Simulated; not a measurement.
# A point defect in InGa3N4: N on a Ga site

What does a N on a Ga site cost in InGa3N4, and how do its neighbours move? It is set in a cell of 32 host atoms, in the charges +2, +1, 0.

Program: an electronic-structure code. Level of theory: DFT PBE, scalar-relativistic, plane waves, PAW. These are calculated values, not measurements.

2 further runs of the same task are left out: 2 set aside as unsound or not needed.

**1. The structure to begin with**

Symmetry: P3m1, No. 156, trigonal system. The conventional cell has a = 3.304 Å, b = 3.304 Å, c = 10.831 Å, α = 90.00°, β = 90.00°, γ = 120.00°. In (site symmetry 3m) is surrounded by 4 N at 2.10 to 2.20 Å. Around Ga (site symmetry 3m) lie 4 N at 1.95 to 2.01 Å. Ga (site symmetry 3m) has 4 N at 1.97 to 2.01 Å in its first shell of neighbours. N (site symmetry 3m) is surrounded by 1 Ga at 1.95 Å and 3 In at 2.10 Å. Around N (site symmetry 3m) lie 4 Ga at 1.97 to 2.01 Å. N (site symmetry 3m) has 3 Ga at 2.01 Å and 1 In at 2.20 Å in its first shell of neighbours.

As a file:

```
CELL_PARAMETERS angstrom
3.30353 0.00000 0.00000
-1.65176 2.86094 0.00000
0.00000 0.00000 10.83082
ATOMIC_POSITIONS crystal
In 0.00000 0.00000 0.99831
Ga 0.66667 0.33333 0.25918
Ga 0.66667 0.33333 0.73804
Ga 0.00000 0.00000 0.49849
N 0.66667 0.33333 0.07958
N 0.66667 0.33333 0.55609
N 0.00000 0.00000 0.31662
N 0.00000 0.00000 0.79549
```

It goes back to an entry of the Materials Project, which need not be the stable form.

It is the result of an earlier relaxation at this level (volume 12.80 Å³/atom; gap on the mesh: 0.59 eV).

**2. Band edges over the zone of the host**

The input, input.yaml:

```yaml
crystal:
  lattice:
    - [3.3035262119, 0.0, 0.0]
    - [-1.6517631059, 2.8609376216, 0.0]
    - [0.0, 0.0, 10.8308181297]
  atoms:
    - { symbol: In, position: [0.0, 0.0, 0.9983060653] }
    - { symbol: Ga, position: [0.6666666667, 0.3333333333, 0.2591845611] }
    - { symbol: Ga, position: [0.6666666667, 0.3333333333, 0.7380415982] }
    - { symbol: Ga, position: [0.0, 0.0, 0.4984914258] }
    - { symbol: "N", position: [0.6666666667, 0.3333333333, 0.079579219] }
    - { symbol: "N", position: [0.6666666667, 0.3333333333, 0.5560907957] }
    - { symbol: "N", position: [0.0, 0.0, 0.3166178554] }
    - { symbol: "N", position: [0.0, 0.0, 0.7954894794] }
basis:
  ecutwfc: 420
  xc_grid: 2
kpoints:
  mp_grid: { grid: [12, 12, 4] }
  band_path: { path: [VBM, CBM], npoints: 2 }
hamiltonian:
  xc: pbe
scf:
  occupations: { method: gaussian, width: 0.01 }
output:
  forces: true
  stress: true
  eigenvalues: true
```

Run with:

```console
dft run input.yaml --threads 4 --pin off --max-ram 10240MiB --backend cpu --events-out ev --progress --plain --runs-dir out
```

Output, cut to the lines that bear on the results:

```text
[...]
SCF converged after 7 iterations
Free energy (F): -18484.916501 eV
[...]
E sigma→0 (E₀):  -18484.916501 eV
Fermi energy:    9.797163 eV
[...]
--- Forces (eV/Å), atoms counted from 1 ---
  atom   1  In     0.00000000     0.00000000     0.00207229
  atom   2  Ga    -0.00000000    -0.00000000     0.00111103
  atom   3  Ga    -0.00000000    -0.00000000     0.00143241
  atom   4  Ga     0.00000000     0.00000000     0.00119853
  atom   5  N      0.00000000     0.00000000    -0.00190843
  atom   6  N     -0.00000000    -0.00000000    -0.00121844
  atom   7  N      0.00000000     0.00000000    -0.00077391
  atom   8  N      0.00000000     0.00000000    -0.00189833
[...]
--- Stress (GPa, compression-positive) ---
       -0.010977       0.000000      -0.000000
        0.000000      -0.010977       0.000000
       -0.000000       0.000000       0.014239
  P = ⅓ Tr σ = -0.0026 GPa (-0.026 kbar)
--- Band table (eV; the first three rows and the last of 69) ---
[...]
```

It took 6.7 s on 4 threads of Intel Xeon 6975P-C (Granite Rapids), shared host; peak memory 0.61 GiB.

bands.tsv puts the valence top at k = (0.000, 0.000, 0.000) and the conduction bottom at (0.000, 0.000, 0.000) (fractions of the reciprocal vectors), 0.593 eV apart.

**3. Screening of the host, by linear response**

Edit input.yaml of step 2 so:

```diff
@@ -16,6 +16,4 @@
   ecutwfc: 420
-  xc_grid: 2
 kpoints:
   mp_grid: { grid: [12, 12, 4] }
-  band_path: { path: [VBM, CBM], npoints: 2 }
 hamiltonian:
@@ -23,6 +21,7 @@
 scf:
-  occupations: { method: gaussian, width: 0.01 }
-output:
-  forces: true
-  stress: true
-  eigenvalues: true
+  occupations: { method: fixed }
+output: {}
+phonons:
+  method: dfpt
+  dielectric: true
+  rigid_motions: translations
```

Run with:

```console
dft run input.yaml --threads 4 --pin off --max-ram 10240MiB --backend cpu --events-out ev --progress --plain --runs-dir out
```

Output, cut to the lines that bear on the results:

```text
Warning: RAYON_NUM_THREADS=4 ignored (pool sized by the plan → 4); use --threads N
[...]
Pseudopotentials: kind: paw
Pseudopotential: In, paw, valence charge 13, recommended cutoff 420 eV (normal), In.paw
Pseudopotential: Ga, paw, valence charge 13, recommended cutoff 420 eV (normal), Ga.paw
Pseudopotential: N, paw, valence charge 5, recommended cutoff 420 eV (normal), N.paw
Functional definition: PBE
[...]
Crystal: 8 atoms, lattice volume = 102.364 Å³
Basis set: ecut = 420 eV, 2041 PW (Γ), exchange–correlation on 48×48×150 points (8 copies of the dense FFT grid, shifted against one another)
[...]
WARN: field response: ε∞ stands inside a basis, on 20×20×6 points; the force constants stand on the 12×12×4 k-mesh, whose period is 9.95 times the interband length at k = (0.0000, 0.0000, 0.0000), direct gap 0.593 eV, under 14: take them and everything formed from them as unconverged, and [...]
        682.01      1             0.4526
  optical modes at Γ + LO–TO along q̂ = [0.0000, 0.0000, 1.0000]:
      ω (cm⁻¹)  modes    IR ((D/Å)²/amu)
         76.57      2             0.0388
         97.85      2             0.0075
        127.27      2             0.0016
        192.31      1             0.0076
        216.39      1             0.0347
        298.29      1             0.0095
        468.46      2            43.5256
        478.08      2            46.0082
        482.42      2             3.3176
        529.26      2            20.1215
        590.66      1             9.9329
        654.44      1             1.1266
        666.20      1            32.5794
        689.50      1            20.4792
```

Caution: the log finds the k mesh too coarse for the linear response, so force constants, frequencies or the response to a field are not converged.

It took 5.9 min on 4 threads of Intel Xeon 6975P-C (Granite Rapids), shared host; peak memory 6.5 GiB.

The static tensor (mean 12.33) goes into the defect inputs, where it screens the image charges.

**4. Reference: the perfect crystal in the supercell**

The input, input.yaml:

```yaml
crystal:
  lattice:
    - [-3.3035262119, 5.7218752431, 0.0]
    - [-3.3035262119, -5.7218752431, 0.0]
    - [0.0, 0.0, 10.8308181297]
  atoms:
    - { symbol: In, position: [0.0, 0.0, 0.9983060653] }
    - { symbol: In, position: [0.5, 0.0, 0.9983060653] }
    - { symbol: In, position: [0.0, 0.5, 0.9983060653] }
    - { symbol: In, position: [0.5, 0.5, 0.9983060653] }
    - { symbol: Ga, position: [0.8333333333, 0.1666666667, 0.2591845611] }
    - { symbol: Ga, position: [0.3333333333, 0.1666666667, 0.2591845611] }
    - { symbol: Ga, position: [0.8333333333, 0.6666666667, 0.2591845611] }
    - { symbol: Ga, position: [0.3333333333, 0.6666666667, 0.2591845611] }
    - { symbol: Ga, position: [0.8333333333, 0.1666666667, 0.7380415982] }
    - { symbol: Ga, position: [0.3333333333, 0.1666666667, 0.7380415982] }
    - { symbol: Ga, position: [0.8333333333, 0.6666666667, 0.7380415982] }
    - { symbol: Ga, position: [0.3333333333, 0.6666666667, 0.7380415982] }
    - { symbol: Ga, position: [0.0, 0.0, 0.4984914258] }
    - { symbol: Ga, position: [0.5, 0.0, 0.4984914258] }
    - { symbol: Ga, position: [0.0, 0.5, 0.4984914258] }
    - { symbol: Ga, position: [0.5, 0.5, 0.4984914258] }
    - { symbol: "N", position: [0.8333333333, 0.1666666667, 0.079579219] }
    - { symbol: "N", position: [0.3333333333, 0.1666666667, 0.079579219] }
    - { symbol: "N", position: [0.8333333333, 0.6666666667, 0.079579219] }
    - { symbol: "N", position: [0.3333333333, 0.6666666667, 0.079579219] }
    - { symbol: "N", position: [0.8333333333, 0.1666666667, 0.5560907957] }
    - { symbol: "N", position: [0.3333333333, 0.1666666667, 0.5560907957] }
    - { symbol: "N", position: [0.8333333333, 0.6666666667, 0.5560907957] }
    - { symbol: "N", position: [0.3333333333, 0.6666666667, 0.5560907957] }
    - { symbol: "N", position: [0.0, 0.0, 0.3166178554] }
    - { symbol: "N", position: [0.5, 0.0, 0.3166178554] }
    - { symbol: "N", position: [0.0, 0.5, 0.3166178554] }
    - { symbol: "N", position: [0.5, 0.5, 0.3166178554] }
    - { symbol: "N", position: [0.0, 0.0, 0.7954894794] }
    - { symbol: "N", position: [0.5, 0.0, 0.7954894794] }
    - { symbol: "N", position: [0.0, 0.5, 0.7954894794] }
    - { symbol: "N", position: [0.5, 0.5, 0.7954894794] }
basis:
  ecutwfc: 420
  xc_grid: 2
kpoints:
  mp_grid: { grid: [3, 3, 2], shift: [0.0, 0.0, 0.5] }
hamiltonian:
  xc: pbe
scf:
  occupations: { method: gaussian, width: 0.01 }
output:
  forces: true
  stress: true
  eigenvalues: true
  write_density: true
  write_potential: true
  elf: true
  volumetric_format: npy
```

Run with:

```console
dft run input.yaml --threads 4 --pin off --max-ram 10240MiB --backend cpu --events-out ev --progress --plain --runs-dir out
```

Output:

```text
Warning: RAYON_NUM_THREADS=4 ignored (pool sized by the plan → 4); use --threads N
Engine: dft, x86_64-unknown-linux-gnu
[... 5 set-up lines as earlier in the session ...]
  parameter kappa = 0.804
  parameter beta = 0.06672455060314922
  exchange = pbe_x(kappa = kappa, mu = beta*pi^2/3)
  correlation = pbe_c(beta = beta)
Crystal: 32 atoms, lattice volume = 409.456 Å³
Basis set: ecut = 420 eV, 8005 PW (Γ), exchange–correlation on 90×90×150 points (8 copies of the dense FFT grid, shifted against one another)
Bands: 176, of which v1, the nominal top of the filled ones, is band 144 counted from 1 (143 counted from 0)
Symmetry: 24 space group operations
Space group: P3m1 (ITA 156), of the structure as read, at distance tolerance 7.4e-5 Å
k-points: 4 of 18 (time reversal used)
Non-local potential: In, projectors of the file, l = 0: 2, l = 1: 2, l = 2: 2, l = 3: 2
Non-local potential: Ga, projectors of the file, l = 0: 2, l = 1: 2, l = 2: 3, l = 3: 1
Non-local potential: N, projectors of the file, l = 0: 2, l = 1: 2, l = 2: 1
PAW form: soft (Blöchl's): semilocal exchange-correlation on the pseudo side does not see the compensation charge
PAW one-centre angular grid: In, 590 points (default); XC on 64 Gauss nodes
PAW one-centre angular grid: Ga, 590 points (default); XC on 64 Gauss nodes
PAW one-centre angular grid: N, 110 points (default); XC on 64 Gauss nodes
Initial density: superposition of atomic densities (neutral atoms: chi_scale 0, normalization atom), corrected by the library's trained network
Initial wavefunctions: pseudopotential atomic-orbital guess
Functional: x = pbe(κ = 0.804, μ = 0.2195149727645171), c = pbe(β = 0.06672455060314922)
SCF iter   1: F=—  HF=-73939.635379 eV  |F-HF|=—  |Δ(HF+E_count)|=         —  Δρ=2.18e-3  dr2=2.99e-2  ethr=1.77e-3  ⟨swp⟩=6.0  Hψ=2570  notcnv=0  defer=4
preconditioner: auto → Resta (q_TF=auto, 2.573 Å⁻¹)  ε∞=4.9  [insulator: Δε(μ)=1.116 eV  Ē_g=15.841 eV  σ=0.010 eV  W_gap=1.00  n_scr=122 (ndim 8)  ℏωp=31.1 eV  f_vac=0.011  D(μ)=0.00/eV (n_scr^D=0)  ε∞_Penn≈4.9]
SCF iter   2: F=—  HF=-73939.633426 eV  |F-HF|=—  |Δ(HF+E_count)|=   1.95e-3  Δρ=8.98e-4  dr2=3.04e-3  ethr=1.04e-5  ⟨swp⟩=2.2  Hψ=1410  notcnv=0  defer=103
SCF iter   3: F=—  HF=-73939.633738 eV  |F-HF|=—  |Δ(HF+E_count)|=   3.11e-4  Δρ=4.38e-4  dr2=1.03e-3  ethr=1.06e-6  ⟨swp⟩=2.0  Hψ=816  notcnv=0  defer=103
SCF iter   4: F=—  HF=-73939.634006 eV  |F-HF|=—  |Δ(HF+E_count)|=   2.68e-4  Δρ=1.28e-4  dr2=8.32e-5  ethr=3.58e-7  ⟨swp⟩=2.0  Hψ=1138  notcnv=0  defer=103
SCF iter   5: F=—  HF=-73939.633820 eV  |F-HF|=—  |Δ(HF+E_count)|=   1.86e-4  Δρ=6.33e-5  dr2=1.59e-5  ethr=2.89e-8  ⟨swp⟩=2.0  Hψ=1174  notcnv=0  defer=103
SCF iter   6: F=—  HF=-73939.633826 eV  |F-HF|=—  |Δ(HF+E_count)|=   5.60e-6  Δρ=2.28e-5  dr2=2.26e-6  ethr=5.51e-9  ⟨swp⟩=2.0  Hψ=1167  notcnv=0  defer=103
SCF iter   7: F=—  HF=-73939.633827 eV  |F-HF|=—  |Δ(HF+E_count)|=   7.41e-7  Δρ=7.97e-6  dr2=2.60e-7  ethr=7.86e-10  ⟨swp⟩=2.0  Hψ=1171  notcnv=0  defer=103
SCF iter   8: F=-73939.633827 eV  HF=-73939.633827 eV  |F-HF|=2.36e-9  |Δ(HF+E_count)|=   2.56e-7  Δρ=2.90e-6  dr2=3.11e-8  ethr=3.47e-11  ⟨swp⟩=14.2  Hψ=5088  notcnv=0
SCF 1 converged in 8 iterations: F = -73939.633827 eV  dr2 = 3.11e-8
SCF converged after 8 iterations
Free energy (F): -73939.633827 eV
Harris-Foulkes:  -73939.633827 eV  (|F-HF|=2.36e-9)
Internal energy: -73939.633827 eV  (E = F + TS)
E sigma→0 (E₀):  -73939.633827 eV
Fermi energy:    10.056433 eV
--- Per-component energies (eV) ---
  E_band       = -183.382396
  E_kinetic    = 4440.566631
  E_local      = -29309.222856  (includes V_loc(G=0)·N_el)
  E_nonlocal   = 7353.112502
  E_hartree    = 13097.280769
  E_xc         = -2635.093534
  E_vxc        = -2297.450532  (∫ρ·V_xc dr)
  E_paw        = -42588.552051  (= ΣΔE_a)
  E_vpaw       = -6564.960412  (= ΣTr[D̂ρ^β])
  E_aug_tail   = 0.000539  (compensation charges beyond the density's cutoff)
  E_ewald      = -24297.725827
  E_smearing   = -0.000000  (= −TS)
  E_closure    = -0.000000  (closes the sum)
  Σ components = -73939.633827   (vs F -73939.633827, Δ=0.00e0)
--- Forces (eV/Å), atoms counted from 1 ---
  atom   1  In    -0.00000000    -0.00000000     0.00568003
  atom   2  In     0.00000000     0.00000000     0.00568003
  atom   3  In    -0.00000000    -0.00000000     0.00568003
  atom   4  In    -0.00000000    -0.00000000     0.00568003
  atom   5  Ga     0.00000000    -0.00000000     0.00056054
  atom   6  Ga    -0.00000000     0.00000000     0.00056054
  atom   7  Ga    -0.00000000    -0.00000000     0.00056054
  atom   8  Ga    -0.00000000     0.00000000     0.00056054
  atom   9  Ga    -0.00000000     0.00000000     0.00524920
  atom  10  Ga     0.00000000     0.00000000     0.00524920
  atom  11  Ga     0.00000000     0.00000000     0.00524920
  atom  12  Ga     0.00000000     0.00000000     0.00524920
  atom  13  Ga    -0.00000000    -0.00000000     0.00350281
  atom  14  Ga     0.00000000    -0.00000000     0.00350281
  atom  15  Ga    -0.00000000     0.00000000     0.00350281
  atom  16  Ga     0.00000000    -0.00000000     0.00350281
  atom  17  N     -0.00000000     0.00000000    -0.00263392
  atom  18  N     -0.00000000     0.00000000    -0.00263392
  atom  19  N      0.00000000    -0.00000000    -0.00263392
  atom  20  N      0.00000000     0.00000000    -0.00263392
  atom  21  N     -0.00000000    -0.00000000    -0.00498248
  atom  22  N     -0.00000000     0.00000000    -0.00498248
  atom  23  N     -0.00000000     0.00000000    -0.00498248
  atom  24  N      0.00000000     0.00000000    -0.00498248
  atom  25  N     -0.00000000    -0.00000000    -0.00143362
  atom  26  N      0.00000000     0.00000000    -0.00143362
  atom  27  N      0.00000000    -0.00000000    -0.00143362
  atom  28  N     -0.00000000     0.00000000    -0.00143362
  atom  29  N      0.00000000     0.00000000    -0.00592897
  atom  30  N      0.00000000    -0.00000000    -0.00592897
  atom  31  N     -0.00000000     0.00000000    -0.00592897
  atom  32  N      0.00000000     0.00000000    -0.00592897
  max |Σ_I F_I| component: 5.44e-5 eV/Å
--- Stress (GPa, compression-positive) ---
       -0.007718      -0.000000       0.000000
        0.000000      -0.007718       0.000000
        0.000000       0.000000      -0.030799
  P = ⅓ Tr σ = -0.0154 GPa (-0.154 kbar)
--- Band table (eV) ---
[... 4 lines left out ...]
```

Wall time 5.7 s (4 threads of Intel Xeon 6975P-C (Granite Rapids), shared host); peak memory 1.6 GiB.

Density in a lattice plane of the grid's cell (edges 6.61 and 10.83 Å, at 0.000 of the third edge), which holds In and Ga and N.

Values in e/Å³, 12 rows by 8 columns:
```
 0.99  0.24  0.06  0.24  0.99  0.24  0.06  0.24
 2.80  0.49  0.11  0.49  2.80  0.49  0.11  0.49
 2.18  0.54  0.32  0.54  2.18  0.54  0.32  0.54
 0.09  0.10  0.15  0.10  0.09  0.10  0.15  0.10
 0.41  0.23  0.32  0.23  0.41  0.23  0.32  0.23
47.19  0.61  0.25  0.61 47.19  0.61  0.25  0.61
 0.75  0.21  0.06  0.21  0.75  0.21  0.06  0.21
 3.50  0.67  0.15  0.67  3.50  0.67  0.15  0.67
 0.98  0.36  0.31  0.37  0.98  0.36  0.31  0.37
 0.07  0.09  0.15  0.09  0.07  0.09  0.15  0.09
 0.77  0.29  0.40  0.29  0.77  0.29  0.40  0.29
13.14  1.19  0.21  1.19 13.14  1.19  0.21  1.19
```
Columns run along the first of these edges and rows up along the second, over one cell in 8 and 12 even steps from the bottom left corner. Atoms in the plane (fractional): In at (0.00, 1.00), In at (0.50, 1.00), Ga at (0.00, 0.50), Ga at (0.50, 0.50), N at (0.00, 0.32), N at (0.50, 0.32), N at (0.00, 0.80), N at (0.50, 0.80).

ELF in the same plane.

Ten even steps from ' ' (0.00) to '@' (0.81):
```
..::::....::::..::::....::::
----::    ::------::    ::--
@@@@**....**@@@@@@**....**@@
  %%%%::::%%%%  %%%%::::%%%%
%%@@**::::**@@%%@@**::::**@@
**++::::::::++**++::::::::++
    ..::::..      ..::::..  
....--****--......--****--..
..::==####==::..::==####==::
--  ::++++::  ..  ::++++::  
..::::....::::..::::....::::
##**--    --**##**--    --**
**@@##::::##@@**@@##::::##@@
::@@%%::::%%@@::@@%%::::%%@@
@@@@==::::==@@@@@@==::::==@@
::............::............
    ..====..      ..====..  
::..--####--..::..--####--..
..::::####::::..::::####::::
    ::----::      ::----::  
```
Columns run along the first of these edges and rows up along the second, over one cell in 14 and 20 even steps from the bottom left corner. Atoms in the plane (fractional): In at (0.00, 1.00), In at (0.50, 1.00), Ga at (0.00, 0.50), Ga at (0.50, 0.50), N at (0.00, 0.32), N at (0.50, 0.32), N at (0.00, 0.80), N at (0.50, 0.80).

Both are smooth fields of the valence electrons: close to the nuclei they are not physical.

The highest ELF values outside the cores: 0.86 on the N–Ga line, 0.7 Å from N; 0.85 in the shell around N, 0.6 Å from N.

The supercell's rows, in vectors of the relaxed cell: 0 2 0; -2 -2 0; 0 0 1.

**5. Setting up the defect**

The atom at (0.833, 0.167, 0.259) of the supercell is replaced. The other atoms start on their ideal sites. Its neighbours are 1 N at 1.95 Å, 3 N at 2.01 Å.

**6. Relaxing the defect, charge 0**

Edit input.yaml of step 4 so:

```diff
@@ -10,3 +10,3 @@
     - { symbol: In, position: [0.5, 0.5, 0.9983060653] }
-    - { symbol: Ga, position: [0.8333333333, 0.1666666667, 0.2591845611] }
+    - { symbol: "N", position: [0.8333333333, 0.1666666667, 0.2591845611] }
     - { symbol: Ga, position: [0.3333333333, 0.1666666667, 0.2591845611] }
@@ -38,2 +38,16 @@
     - { symbol: "N", position: [0.5, 0.5, 0.7954894794] }
+  host:
+    lattice:
+      - [3.3035262119, 0.0, 0.0]
+      - [-1.6517631059, 2.8609376216, 0.0]
+      - [0.0, 0.0, 10.8308181297]
+    atoms:
+      - { symbol: In, position: [0.0, 0.0, 0.9983060653] }
+      - { symbol: Ga, position: [0.6666666667, 0.3333333333, 0.2591845611] }
+      - { symbol: Ga, position: [0.6666666667, 0.3333333333, 0.7380415982] }
+      - { symbol: Ga, position: [0.0, 0.0, 0.4984914258] }
+      - { symbol: "N", position: [0.6666666667, 0.3333333333, 0.079579219] }
+      - { symbol: "N", position: [0.6666666667, 0.3333333333, 0.5560907957] }
+      - { symbol: "N", position: [0.0, 0.0, 0.3166178554] }
+      - { symbol: "N", position: [0.0, 0.0, 0.7954894794] }
 basis:
@@ -49,4 +63,7 @@
   forces: true
-  stress: true
+  stress: false
   eigenvalues: true
+  charged_corrections:
+    defect_position: [0.83333333, 0.16666667, 0.25918456]
+    epsilon: [[12.1718, 0.0, 0.0], [0.0, 12.1718, 0.0], [0.0, 0.0, 12.6551]]
   write_density: true
@@ -55 +72,5 @@
   volumetric_format: npy
+relax:
+  adjacent_minimum: "off"
+  f_tol: 0.025
+  max_steps: 45
```

Run with:

```console
dft run input.yaml --threads 4 --pin off --max-ram 10240MiB --backend cpu --events-out ev --progress --plain --runs-dir out
```

Output, cut to the lines that bear on the results:

```text
Warning: RAYON_NUM_THREADS=4 ignored (pool sized by the plan → 4); use --threads N
[...]
[... 5 set-up lines as earlier in the session ...]
[...]
Crystal: 32 atoms, lattice volume = 409.456 Å³
[...]
Fermi energy:    10.124775 eV
[...]
--- Forces (eV/Å), atoms counted from 1 ---
  atom   1  In     0.00000000     0.00741930    -0.00234260
  atom   2  In     0.00642530    -0.00370965    -0.00234260
  atom   3  In    -0.00642530    -0.00370965    -0.00234260
  atom   4  In    -0.00000000     0.00000000     0.00503653
  atom   5  N     -0.00000000     0.00000000    -0.01670114
  atom   6  Ga    -0.00455320    -0.00262879    -0.00125485
  atom   7  Ga     0.00455320    -0.00262879    -0.00125485
  atom   8  Ga    -0.00000000     0.00525758    -0.00125485
[...]
```

(Continued in part 2 of 3.)
